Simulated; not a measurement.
# CH₅F₂GeN: a spread of methods and bases

Aim: run CH₅F₂GeN under a spread of inputs, and see what each costs and gives.

Computed with an electronic-structure code, Gaussian basis. Level: the settings change from run to run.

## 1. The molecule

An earlier PBE0-D4 in a triple-zeta def2 set relaxation fixed the geometry.

10 atoms, charge 0, spin multiplicity 1.

Atoms are counted from 1 here; the program's logs count them from 0.

Bond lengths: C1–Ge2 1.918 Å, C1–H6 1.090 Å, C1–H7 1.090 Å, C1–H8 1.090 Å, Ge2–N3 1.805 Å, Ge2–F4 1.727 Å, Ge2–F5 1.738 Å, N3–H9 1.010 Å, N3–H10 1.010 Å. Angles: Ge2–C1–H6 110.0°, Ge2–C1–H7 109.7°, Ge2–C1–H8 109.2°, H6–C1–H7 109.3°, H6–C1–H8 109.0°, H7–C1–H8 109.7°, C1–Ge2–N3 116.3°, C1–Ge2–F4 111.4°, C1–Ge2–F5 108.3°, N3–Ge2–F4 104.8°, N3–Ge2–F5 112.3°, F4–Ge2–F5 102.8°, Ge2–N3–H9 114.5°, Ge2–N3–H10 115.9°, H9–N3–H10 109.6°.

Coordinates:

```
C    -1.5009   -0.2103    0.0389
Ge    0.3092    0.2204   -0.4284
N     1.5887   -0.3793    0.6945
F     0.7349   -0.4296   -1.9707
F     0.4135    1.9351   -0.6897
H    -1.7490    0.2223    1.0086
H    -1.6201   -1.2923    0.0856
H    -2.1720    0.2001   -0.7150
H     2.5311   -0.2932    0.3401
H     1.5476   -0.0243    1.6390
```

## 2. SPW92/6-31G*

Set apart from the defaults: multiplicity 3, high accuracy.

Input file in.yaml:

```yaml
crystal:
  periodic: [false, false, false]
  atoms:
    - {symbol: C, position_ang: [-1.500875, -0.210303, 0.038923]}
    - {symbol: Ge, position_ang: [0.309231, 0.220411, -0.428361]}
    - {symbol: N, position_ang: [1.588742, -0.379278, 0.694451]}
    - {symbol: F, position_ang: [0.734917, -0.429639, -1.970747]}
    - {symbol: F, position_ang: [0.413500, 1.935144, -0.689717]}
    - {symbol: H, position_ang: [-1.748983, 0.222297, 1.008579]}
    - {symbol: H, position_ang: [-1.620080, -1.292314, 0.085632]}
    - {symbol: H, position_ang: [-2.171976, 0.200071, -0.714982]}
    - {symbol: H, position_ang: [2.531126, -0.293244, 0.340132]}
    - {symbol: H, position_ang: [1.547597, -0.024345, 1.638991]}
basis:
  gaussian: {orbitals: "6-31G*"}
magnetization: {spin_polarized: true, initial_magnetization: 2}
hamiltonian: {xc: {name: SPW92}}
accuracy: high
```

On the command line:

```bash
dft run in.yaml --threads 4 --pin off --events-out ev --progress --plain --max-ram 10444MiB
```

What it wrote:

```text
Functional definition: SPW92
  name "SPW92"
  cite "Dirac, Proc. Camb. Phil. Soc. 26, 376 (1930) doi:10.1017/S0305004100016108"
  cite "Slater, Phys. Rev. 81, 385 (1951) doi:10.1103/PhysRev.81.385"
  cite "Perdew & Wang, Phys. Rev. B 45, 13244 (1992) doi:10.1103/PhysRevB.45.13244"
  exchange = slater_x
  correlation = pw_c
2271 factors; integrals over basis functions are off by at most 4.0e-9 eV
mean field evaluation 1: about -64393.7418 eV, gradient 5.4e1 eV
mean field evaluation 2: about -64367.8042 eV, gradient 8.8e1 eV
mean field evaluation 4: about -64401.3633 eV, gradient 2.6e1 eV
mean field evaluation 8: about -64405.6865 eV, gradient 2.8e0 eV
mean field evaluation 16: about -64405.7267 eV, gradient 7.1e-3 eV
mean field evaluation 32: about -64399.1344 eV, gradient 2.9e1 eV
mean field evaluation 64: about -64403.1570 eV, gradient 3.1e0 eV
mean field -64405.72667765 eV, -2366.8667996343 hartree, gradient 2.0e-8 eV, S^2 2.001803; 6 other end points of the search recorded, 0 dependent functions left out
reference -64405.72668159 eV, -2366.8667997790 hartree; 35, 33 occupied and 70, 72 virtual orbitals, 2271 factors
Total energy: -64405.72668159 eV, -2366.8667997790 hartree
```

Run time: 4.9 s. Hardware: 4 threads of Arm Neoverse V1, shared host.

⟨S²⟩ 2.002.

## 3. wB97X-V/ANO-RCC-VTZP

Set apart from the defaults: coordinates scaled by 0.96.

Input file in.yaml:

```yaml
crystal:
  periodic: [false, false, false]
  atoms:
    - {symbol: C, position_ang: [-1.440840, -0.201891, 0.037366]}
    - {symbol: Ge, position_ang: [0.296862, 0.211594, -0.411227]}
    - {symbol: N, position_ang: [1.525192, -0.364106, 0.666673]}
    - {symbol: F, position_ang: [0.705521, -0.412453, -1.891917]}
    - {symbol: F, position_ang: [0.396960, 1.857738, -0.662129]}
    - {symbol: H, position_ang: [-1.679023, 0.213405, 0.968235]}
    - {symbol: H, position_ang: [-1.555277, -1.240622, 0.082207]}
    - {symbol: H, position_ang: [-2.085097, 0.192068, -0.686382]}
    - {symbol: H, position_ang: [2.429881, -0.281514, 0.326527]}
    - {symbol: H, position_ang: [1.485693, -0.023371, 1.573431]}
basis:
  gaussian: {orbitals: ANO-RCC-VTZP}
hamiltonian: {xc: {name: wB97X-V}}
```

Launched as before.

What it wrote:

```text
Functional definition: wB97X-V
  name "wB97X-V"
  cite "Mardirossian & Head-Gordon, Phys. Chem. Chem. Phys. 16, 9904 (2014) doi:10.1039/C3CP54374A"
  cite "Becke, J. Chem. Phys. 107, 8554 (1997) doi:10.1063/1.475007"
  cite "Vydrov & Van Voorhis, J. Chem. Phys. 133, 244103 (2010) doi:10.1063/1.3521275"
  parameter omega = 0.3/bohr
  parameter cx = 0.167
  parameter cx1 = 0.603
  parameter cx2 = 1.194
  parameter css0 = 0.556
  parameter css1 = -0.257
  parameter cos0 = 1.219
  parameter cos1 = -1.850
  parameter b = 6.0
  parameter c = 0.01
  exchange = spin_sum(e_x_unif_sr(omega)*poly(b97_u_x, 1 - cx, cx1, cx2)) + cx*exact_x_sr(omega) + exact_x_lr(omega)
  correlation = spin_sum(e_c_pw_same_spin*poly(b97_u_same, css0, css1))
      + integral(e_c_pw_opposite_spin*poly(b97_u_opposite, cos0, cos1)) + vv10(b, c)
1653 factors; their error is unknown
389 factors; integrals over basis functions are off by at most 1.1e-5 eV
mean field evaluation 1: about -65151.2560 eV, gradient 7.0e1 eV
mean field evaluation 2: about -65153.0068 eV, gradient 6.8e1 eV
mean field evaluation 4: about -65159.1551 eV, gradient 1.8e0 eV
mean field evaluation 8: about -65159.1668 eV, gradient 3.0e-2 eV
mean field evaluation 16: about -65159.3095 eV, gradient 5.9e-5 eV
mean field -65159.30946851 eV, -2394.5604564015 hartree, gradient 5.9e-5 eV, S^2 0.000000; 0 other end points of the search recorded, 0 dependent functions left out
reference -65159.30946496 eV, -2394.5604562712 hartree; 34, 34 occupied and 199, 199 virtual orbitals, 1653 factors
Total energy: -65159.30946496 eV, -2394.5604562712 hartree
Relativity: scalar
```

It took 16 s on 4 threads of Arm Neoverse V1, shared host; peak memory 0.83 GiB.

## 4. wB97X-V/aug-cc-pVDZ

Input file in.yaml:

```yaml
crystal:
  periodic: [false, false, false]
  atoms:
    - {symbol: C, position_ang: [-1.500875, -0.210303, 0.038923]}
    - {symbol: Ge, position_ang: [0.309231, 0.220411, -0.428361]}
    - {symbol: N, position_ang: [1.588742, -0.379278, 0.694451]}
    - {symbol: F, position_ang: [0.734917, -0.429639, -1.970747]}
    - {symbol: F, position_ang: [0.413500, 1.935144, -0.689717]}
    - {symbol: H, position_ang: [-1.748983, 0.222297, 1.008579]}
    - {symbol: H, position_ang: [-1.620080, -1.292314, 0.085632]}
    - {symbol: H, position_ang: [-2.171976, 0.200071, -0.714982]}
    - {symbol: H, position_ang: [2.531126, -0.293244, 0.340132]}
    - {symbol: H, position_ang: [1.547597, -0.024345, 1.638991]}
basis:
  gaussian: {orbitals: aug-cc-pVDZ}
hamiltonian: {xc: {name: wB97X-V}}
output: {forces: true}
```

Launched as before.

What it wrote:

```text
Functional definition: wB97X-V
  name "wB97X-V"
  cite "Mardirossian & Head-Gordon, Phys. Chem. Chem. Phys. 16, 9904 (2014) doi:10.1039/C3CP54374A"
  cite "Becke, J. Chem. Phys. 107, 8554 (1997) doi:10.1063/1.475007"
  cite "Vydrov & Van Voorhis, J. Chem. Phys. 133, 244103 (2010) doi:10.1063/1.3521275"
  parameter omega = 0.3/bohr
  parameter cx = 0.167
  parameter cx1 = 0.603
  parameter cx2 = 1.194
  parameter css0 = 0.556
  parameter css1 = -0.257
  parameter cos0 = 1.219
  parameter cos1 = -1.850
  parameter b = 6.0
  parameter c = 0.01
  exchange = spin_sum(e_x_unif_sr(omega)*poly(b97_u_x, 1 - cx, cx1, cx2)) + cx*exact_x_sr(omega) + exact_x_lr(omega)
  correlation = spin_sum(e_c_pw_same_spin*poly(b97_u_same, css0, css1))
      + integral(e_c_pw_opposite_spin*poly(b97_u_opposite, cos0, cos1)) + vv10(b, c)
1713 factors; integrals over basis functions are off by at most 9.6e-4 eV
599 factors; integrals over basis functions are off by at most 9.6e-6 eV
mean field evaluation 1: about -64548.1701 eV, gradient 6.6e1 eV
mean field evaluation 2: about -64549.7896 eV, gradient 6.1e1 eV
mean field evaluation 4: about -64556.1332 eV, gradient 1.8e0 eV
mean field evaluation 8: about -64556.1560 eV, gradient 1.3e-1 eV
mean field evaluation 16: about -64556.1560 eV, gradient 4.9e-5 eV
mean field -64556.15602991 eV, -2372.3949763651 hartree, gradient 1.4e-5 eV, S^2 0.000000; 0 other end points of the search recorded, 0 dependent functions left out
the calculation of the forces begins
reference -64556.15602698 eV, -2372.3949762575 hartree; 34, 34 occupied and 139, 139 virtual orbitals, 1713 factors
Total energy: -64556.15602698 eV, -2372.3949762575 hartree
Atom 0 at    -1.500875    -0.210303     0.038923 Å, force     0.245397     0.072951    -0.087112 eV/Å
Atom 1 at     0.309231     0.220411    -0.428361 Å, force    -0.402548    -0.293141     0.525012 eV/Å
Atom 2 at     1.588742    -0.379278     0.694451 Å, force    -0.038529    -0.157391    -0.038393 eV/Å
Atom 3 at     0.734917    -0.429639    -1.970747 Å, force     0.163774    -0.223179    -0.555782 eV/Å
Atom 4 at     0.413500     1.935144    -0.689717 Å, force     0.041280     0.571496    -0.097917 eV/Å
Atom 5 at    -1.748983     0.222297     1.008579 Å, force    -0.061160     0.107273     0.242336 eV/Å
Atom 6 at    -1.620080    -1.292314     0.085632 Å, force    -0.030392    -0.267592     0.011635 eV/Å
Atom 7 at    -2.171976     0.200071    -0.714982 Å, force    -0.167990     0.098956    -0.181880 eV/Å
Atom 8 at     2.531126    -0.293244     0.340132 Å, force     0.234723     0.013556    -0.053225 eV/Å
Atom 9 at     1.547597    -0.024345     1.638991 Å, force     0.015445     0.077071     0.235327 eV/Å
Dipole moment:    -0.179684    -0.162679     0.593229 e Å
```

Run time: 12 s. Hardware: 4 threads of Arm Neoverse V1, shared host; peak memory 0.77 GiB.

Largest force 0.724 eV/Å, dipole 3.08 D.

## 5. RPBE/def2-TZVPP

Set apart from the defaults: atoms shaken by 0.08 Å, D3(BJ) dispersion.

Input file in.yaml:

```yaml
crystal:
  periodic: [false, false, false]
  atoms:
    - {symbol: C, position_ang: [-1.470615, -0.291967, 0.156237]}
    - {symbol: Ge, position_ang: [0.289748, 0.185488, -0.403426]}
    - {symbol: N, position_ang: [1.713767, -0.333491, 0.713389]}
    - {symbol: F, position_ang: [0.627437, -0.461317, -1.929254]}
    - {symbol: F, position_ang: [0.405193, 1.806354, -0.560186]}
    - {symbol: H, position_ang: [-1.788708, 0.332397, 1.014878]}
    - {symbol: H, position_ang: [-1.574237, -1.313993, 0.017817]}
    - {symbol: H, position_ang: [-2.171765, 0.137497, -0.565220]}
    - {symbol: H, position_ang: [2.601124, -0.222359, 0.266969]}
    - {symbol: H, position_ang: [1.502316, -0.004719, 1.630046]}
basis:
  gaussian: {orbitals: def2-TZVPP}
hamiltonian: {xc: {name: RPBE}, dispersion: d3bj}
output: {forces: true}
```

The command is unchanged.

What it wrote:

```text
Functional definition: RPBE
  name "RPBE"
  cite "Hammer, Hansen & Nørskov, Phys. Rev. B 59, 7413 (1999) doi:10.1103/PhysRevB.59.7413"
  cite "Perdew, Burke & Ernzerhof, Phys. Rev. Lett. 77, 3865 (1996) doi:10.1103/PhysRevLett.77.3865"
  parameter kappa = 0.804
  parameter beta = 0.06672455060314922
  exchange = rpbe_x(kappa = kappa, mu = beta*pi^2/3)
  correlation = pbe_c(beta = beta)
1300 factors; their error is unknown
mean field evaluation 1: about -64544.2919 eV, gradient 1.0e2 eV
mean field evaluation 2: about -64503.8044 eV, gradient 1.7e2 eV
mean field evaluation 4: about -64562.4291 eV, gradient 1.6e1 eV
mean field evaluation 8: about -64562.9290 eV, gradient 1.2e-1 eV
mean field evaluation 16: about -64562.9102 eV, gradient 6.3e-3 eV
mean field -64562.91020813 eV, -2372.6431878363 hartree, gradient 9.6e-6 eV, S^2 0.000000; 0 other end points of the search recorded, 0 dependent functions left out
the calculation of the forces begins
reference -64562.91024361 eV, -2372.6431891403 hartree; 34, 34 occupied and 208, 208 virtual orbitals, 1300 factors
Total energy: -64563.96809110 eV, -2372.6820643184 hartree
Atom 0 at    -1.470615    -0.291967     0.156237 Å, force    -0.560016     3.017203    -0.454138 eV/Å
Atom 1 at     0.289748     0.185488    -0.403426 Å, force     0.672827    -3.725859     2.816389 eV/Å
Atom 2 at     1.713767    -0.333491     0.713389 Å, force    -2.311308    -0.884246    -1.554464 eV/Å
Atom 3 at     0.627437    -0.461317    -1.929254 Å, force     0.432248    -0.814990    -1.999366 eV/Å
Atom 4 at     0.405193     1.806354    -0.560186 Å, force     0.162570     4.908905    -0.704794 eV/Å
Atom 5 at    -1.788708     0.332397     1.014878 Å, force     0.356295    -1.239394     0.489235 eV/Å
Atom 6 at    -1.574237    -1.313993     0.017817 Å, force    -0.464599    -2.262208     0.897280 eV/Å
Atom 7 at    -2.171765     0.137497    -0.565220 Å, force     0.131795     0.131220    -0.730710 eV/Å
Atom 8 at     2.601124    -0.222359     0.266969 Å, force     0.760133     0.439244     0.402996 eV/Å
Atom 9 at     1.502316    -0.004719     1.630046 Å, force     0.820055     0.430126     0.837574 eV/Å
Dipole moment:    -0.238164    -0.038989     0.396852 e Å
```

Run time: 2.7 s. Hardware: 4 threads of Arm Neoverse V1, shared host.

Largest force 4.962 eV/Å, dipole 2.23 D.

[end of part 1 of 2]
